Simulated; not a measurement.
# CH₄Cl₂OTi: a spread of methods and bases, part 2 of 2

Gaussian basis; the settings change from run to run.

**7. MP2/ANO-RCC-VTZP**

This run has charge +1, multiplicity 2, restricted open-shell orbitals.

in.yaml

```yaml
crystal:
  periodic: [false, false, false]
  atoms:
    - {symbol: C, position_ang: [-1.303204, 0.249330, -0.040350]}
    - {symbol: Ti, position_ang: [0.697302, -0.017692, -0.299458]}
    - {symbol: O, position_ang: [1.262640, -0.700699, 1.212499]}
    - {symbol: Cl, position_ang: [0.906838, -1.396973, -1.995022]}
    - {symbol: Cl, position_ang: [1.524517, 1.975776, -0.702761]}
    - {symbol: H, position_ang: [-1.459708, 0.927169, 0.803596]}
    - {symbol: H, position_ang: [-1.727366, 0.677088, -0.952631]}
    - {symbol: H, position_ang: [-1.761248, -0.721161, 0.170722]}
    - {symbol: H, position_ang: [1.948629, -1.039039, 1.786205]}
basis:
  gaussian: {orbitals: ANO-RCC-VTZP}
total_charge: 1
magnetization: {spin_polarized: false, initial_magnetization: 1}
hamiltonian: {xc: {name: HF}}
correlation: {method: mp2}
output: {forces: true}
```

Started as:

```console
dft run in.yaml --threads 4 --pin off --events-out ev --progress --plain --max-ram 10444MiB
```

Log, cut to the lines that bear on the results:

```text
Functional definition: HF
  name "HF"
  cite "Fock, Z. Phys. 61, 126 (1930) doi:10.1007/BF01340294"
  parent pbe
[...]
1531 factors; integrals over basis functions are off by at most 1.1e-3 eV
[...]
mean field -51419.63733009 eV, -1889.6368183989 hartree, gradient 1.8e-6 eV, S^2 0.750000; 3 other end points of the search recorded, 0 dependent functions left out
[...]
17 core orbitals not correlated: weight in the atoms' cores, before any rotation towards them, 1.000 or more for the frozen orbitals, at most 0.000 for the correlated occupied ones
reference -51419.63733009 eV, -1889.6368183989 hartree; 20, 19 occupied and 206, 207 virtual orbitals, 1531 factors
second order -34.24958330 eV of doubles, -0.05935722 eV of singles
[...]
Total energy: -51453.94627060 eV, -1890.8976487072 hartree
Relativity: scalar
Atom 0 at    -1.303204     0.249330    -0.040350 Å, force    -5.588738     0.748509     0.715854 eV/Å
Atom 1 at     0.697302    -0.017692    -0.299458 Å, force     3.681000    -0.468393    -0.536388 eV/Å
Atom 2 at     1.262640    -0.700699     1.212499 Å, force    -0.812171     0.781372    -1.662640 eV/Å
Atom 3 at     0.906838    -1.396973    -1.995022 Å, force    -0.112551     0.894070     1.091775 eV/Å
Atom 4 at     1.524517     1.975776    -0.702761 Å, force    -0.513708    -1.295461     0.253227 eV/Å
Atom 5 at    -1.459708     0.927169     0.803596 Å, force     1.027652     0.095300     0.142993 eV/Å
Atom 6 at    -1.727366     0.677088    -0.952631 Å, force     0.921222     0.003278    -0.446694 eV/Å
Atom 7 at    -1.761248    -0.721161     0.170722 Å, force     0.923070    -0.478108    -0.076308 eV/Å
Atom 8 at     1.948629    -1.039039     1.786205 Å, force     0.474224    -0.280566     0.518181 eV/Å
Dipole moment:    -0.812466    -0.119905     0.709027 e Å
```

It took 53 s on 4 threads of Intel Xeon Platinum 8488C, shared host; peak memory 1.3 GiB.

Largest force 5.684 eV/Å.

**8. r2SCANh/def2-TZVPD**

Options: unrestricted orbitals, density fitting with def2-universal-jkfit, D3(BJ) dispersion, high accuracy.

Changes to in.yaml since step 7:

```diff
@@ -13,7 +13,6 @@
 basis:
-  gaussian: {orbitals: ANO-RCC-VTZP}
-total_charge: 1
-magnetization: {spin_polarized: false, initial_magnetization: 1}
-hamiltonian: {xc: {name: HF}}
-correlation: {method: mp2}
+  gaussian: {orbitals: def2-TZVPD, fitting: {mean_field: def2-universal-jkfit}}
+magnetization: {spin_polarized: true, initial_magnetization: 0}
+hamiltonian: {xc: {name: r2SCANh}, dispersion: d3bj}
+accuracy: high
 output: {forces: true}
```

Launched as before.

Log, cut to the lines that bear on the results:

```text
Warning: the engine holds no damping parameters fitted to this dispersion correction and functional, so the run takes those fitted to r2scanh beside the three-body term, which d3bj leaves out (hamiltonian.dispersion, under Limitations)
Functional definition: r2SCANh
  name "r2SCANh"
  cite "Bursch, Neugebauer, Ehlert & Grimme, J. Chem. Phys. 156, 134105 (2022) doi:10.1063/5.0086040"
  cite "Furness, Kaplan, Ning, Perdew & Sun, J. Phys. Chem. Lett. 11, 8208 (2020) doi:10.1021/acs.jpclett.0c02405"
  cite "Furness, Kaplan, Ning, Perdew & Sun, J. Phys. Chem. Lett. 11, 9248 (2020) doi:10.1021/acs.jpclett.0c03077"
  parent r2scan
[...]
744 factors; integrals over basis functions are off by at most 8.8e-1 eV
[...]
mean field -51312.97534336 eV, -1885.7170626846 hartree, gradient 8.1e-8 eV, S^2 0.000000; 0 other end points of the search recorded, 0 dependent functions left out
[...]
reference -51312.97535252 eV, -1885.7170630213 hartree; 37, 37 occupied and 216, 216 virtual orbitals, 744 factors
Total energy: -51313.05299311 eV, -1885.7199162603 hartree
Atom 0 at    -1.303204     0.249330    -0.040350 Å, force    -0.100648     0.009877     0.021438 eV/Å
Atom 1 at     0.697302    -0.017692    -0.299458 Å, force    -0.050108     0.054662    -0.118833 eV/Å
Atom 2 at     1.262640    -0.700699     1.212499 Å, force     0.019010    -0.069579     0.173042 eV/Å
Atom 3 at     0.906838    -1.396973    -1.995022 Å, force     0.013020    -0.051823    -0.057668 eV/Å
Atom 4 at     1.524517     1.975776    -0.702761 Å, force     0.035369     0.069365    -0.010974 eV/Å
Atom 5 at    -1.459708     0.927169     0.803596 Å, force     0.007739    -0.035326    -0.041217 eV/Å
Atom 6 at    -1.727366     0.677088    -0.952631 Å, force     0.023392    -0.021289     0.044899 eV/Å
Atom 7 at    -1.761248    -0.721161     0.170722 Å, force     0.022904     0.048586    -0.008372 eV/Å
Atom 8 at     1.948629    -1.039039     1.786205 Å, force     0.029322    -0.004474    -0.002316 eV/Å
Dipole moment:    -0.012600    -0.174552     0.468864 e Å
```

It took 17 s on 4 threads of Intel Xeon Platinum 8488C, shared host; peak memory 1.1 GiB.

Largest force 0.187 eV/Å, dipole 2.40 D, ⟨S²⟩ 0.000.

**9. revPBE/def2-SVP**

Set apart from the defaults: coordinates scaled by 1.12, the search for lower states set to light.

in.yaml

```yaml
crystal:
  periodic: [false, false, false]
  atoms:
    - {symbol: C, position_ang: [-1.459589, 0.279249, -0.045192]}
    - {symbol: Ti, position_ang: [0.780978, -0.019815, -0.335393]}
    - {symbol: O, position_ang: [1.414157, -0.784783, 1.357999]}
    - {symbol: Cl, position_ang: [1.015659, -1.564609, -2.234425]}
    - {symbol: Cl, position_ang: [1.707459, 2.212869, -0.787092]}
    - {symbol: H, position_ang: [-1.634874, 1.038429, 0.900028]}
    - {symbol: H, position_ang: [-1.934650, 0.758339, -1.066947]}
    - {symbol: H, position_ang: [-1.972598, -0.807700, 0.191208]}
    - {symbol: H, position_ang: [2.182464, -1.163724, 2.000550]}
basis:
  gaussian: {orbitals: def2-SVP}
hamiltonian: {xc: {name: revPBE}}
scf: {lower_state_search: light}
output: {forces: true}
```

Launched as before.

Log, cut to the lines that bear on the results:

```text
Functional definition: revPBE
  name "revPBE"
  cite "Zhang & Yang, Phys. Rev. Lett. 80, 890 (1998) doi:10.1103/PhysRevLett.80.890"
  cite "Perdew, Burke & Ernzerhof, Phys. Rev. Lett. 77, 3865 (1996) doi:10.1103/PhysRevLett.77.3865"
[...]
1303 factors; their error is unknown
[...]
mean field -51291.86812691 eV, -1884.9413867871 hartree, gradient 1.7e-5 eV, S^2 0.000000; 0 other end points of the search recorded, 0 dependent functions left out
[...]
reference -51291.86825108 eV, -1884.9413913502 hartree; 37, 37 occupied and 78, 78 virtual orbitals, 1303 factors
Total energy: -51291.86825108 eV, -1884.9413913502 hartree
Atom 0 at    -1.459589     0.279249    -0.045192 Å, force    -0.691486     0.082040     0.112708 eV/Å
Atom 1 at     0.780978    -0.019815    -0.335393 Å, force     0.584838    -0.644488     1.408815 eV/Å
Atom 2 at     1.414157    -0.784783     1.357999 Å, force     0.983058     0.223421    -0.996773 eV/Å
Atom 3 at     1.015659    -1.564609    -2.234425 Å, force    -0.224553     1.427462     1.742684 eV/Å
Atom 4 at     1.707459     2.212869    -0.787092 Å, force    -0.862081    -2.053442     0.409341 eV/Å
Atom 5 at    -1.634874     1.038429     0.900028 Å, force     0.403779    -1.642674    -2.048091 eV/Å
Atom 6 at    -1.934650     0.758339    -1.066947 Å, force     1.056488    -1.039648     2.205641 eV/Å
Atom 7 at    -1.972598    -0.807700     0.191208 Å, force     1.133192     2.345933    -0.516235 eV/Å
Atom 8 at     2.182464    -1.163724     2.000550 Å, force    -2.383235     1.301396    -2.318089 eV/Å
Dipole moment:    -0.021722    -0.204487     0.552046 e Å
```

Run time: 1.1 s. Hardware: 4 threads of Intel Xeon Platinum 8488C, shared host.

Largest force 3.570 eV/Å, dipole 2.83 D.

**10. revPBE/def2-mTZVP**

Set apart from the defaults: atoms shaken by 0.03 Å.

in.yaml

```yaml
crystal:
  periodic: [false, false, false]
  atoms:
    - {symbol: C, position_ang: [-1.297463, 0.257698, -0.008450]}
    - {symbol: Ti, position_ang: [0.703372, -0.039692, -0.261584]}
    - {symbol: O, position_ang: [1.264437, -0.634274, 1.195538]}
    - {symbol: Cl, position_ang: [0.909496, -1.371914, -1.974830]}
    - {symbol: Cl, position_ang: [1.534992, 1.990302, -0.660237]}
    - {symbol: H, position_ang: [-1.470449, 0.843903, 0.780259]}
    - {symbol: H, position_ang: [-1.741691, 0.678252, -0.926271]}
    - {symbol: H, position_ang: [-1.771913, -0.721423, 0.152674]}
    - {symbol: H, position_ang: [1.944595, -1.048159, 1.798346]}
basis:
  gaussian: {orbitals: def2-mTZVP}
hamiltonian: {xc: {name: revPBE}}
```

The command is unchanged.

Log:

```text
Functional definition: revPBE
  name "revPBE"
  cite "Zhang & Yang, Phys. Rev. Lett. 80, 890 (1998) doi:10.1103/PhysRevLett.80.890"
  cite "Perdew, Burke & Ernzerhof, Phys. Rev. Lett. 77, 3865 (1996) doi:10.1103/PhysRevLett.77.3865"
  parameter kappa = 1.245
  parameter beta = 0.06672455060314922
  exchange = pbe_x(kappa = kappa, mu = beta*pi^2/3)
  correlation = pbe_c(beta = beta)
1312 factors; their error is unknown
mean field evaluation 1: about -51291.5043 eV, gradient 9.2e1 eV
mean field evaluation 2: about -51103.1333 eV, gradient 3.3e2 eV
mean field evaluation 4: about -51279.2318 eV, gradient 1.4e2 eV
mean field evaluation 8: about -51308.2713 eV, gradient 3.1e-1 eV
mean field -51308.27149284 eV, -1885.5441993663 hartree, gradient 1.0e-5 eV, S^2 0.000000; 0 other end points of the search recorded, 0 dependent functions left out
reference -51308.27155607 eV, -1885.5442016900 hartree; 37, 37 occupied and 95, 95 virtual orbitals, 1312 factors
Total energy: -51308.27155607 eV, -1885.5442016900 hartree
```

Run time: 1 s. Hardware: 4 threads of Intel Xeon Platinum 8488C, shared host.

**11. All runs side by side**

```csv
level,charge,multiplicity,geometry,functions,energy (eV),time
PBE-QIDH/def2-TZVPD,0,3,relaxed,253,-51288.347,48 s
r2SCAN/def2-SVP,0,1,shaken,115,-51298.064,6 s
B97/def2-TZVPD,0,1,"shaken, point charge",253,-51304.459,2.5 s
SVWN5/def2-SVPD,1,2,relaxed,163,-51132.086,12 s
revPBE0/aug-cc-pVDZ,1,2,shaken,195,-51295.720,26 s
MP2/ANO-RCC-VTZP,1,2,relaxed,243,-51453.946,53 s
r2SCANh/def2-TZVPD,0,1,relaxed,253,-51313.053,17 s
revPBE/def2-SVP,0,1,scaled,115,-51291.868,1.1 s
revPBE/def2-mTZVP,0,1,shaken,132,-51308.272,1 s
```

**12. Results**

The summary covers parts 1 to 2.

```
quantity                   value
    runs                       9
quickest  revPBE/def2-mTZVP, 1 s
 slowest  MP2/ANO-RCC-VTZP, 53 s
```

**Reading.** The runs differ in state or geometry as well as level, so their energies can't be set against each other. Run time spans a factor of 53, from revPBE/def2-mTZVP to MP2/ANO-RCC-VTZP. The jobs differ in tasks and options as well as level. 
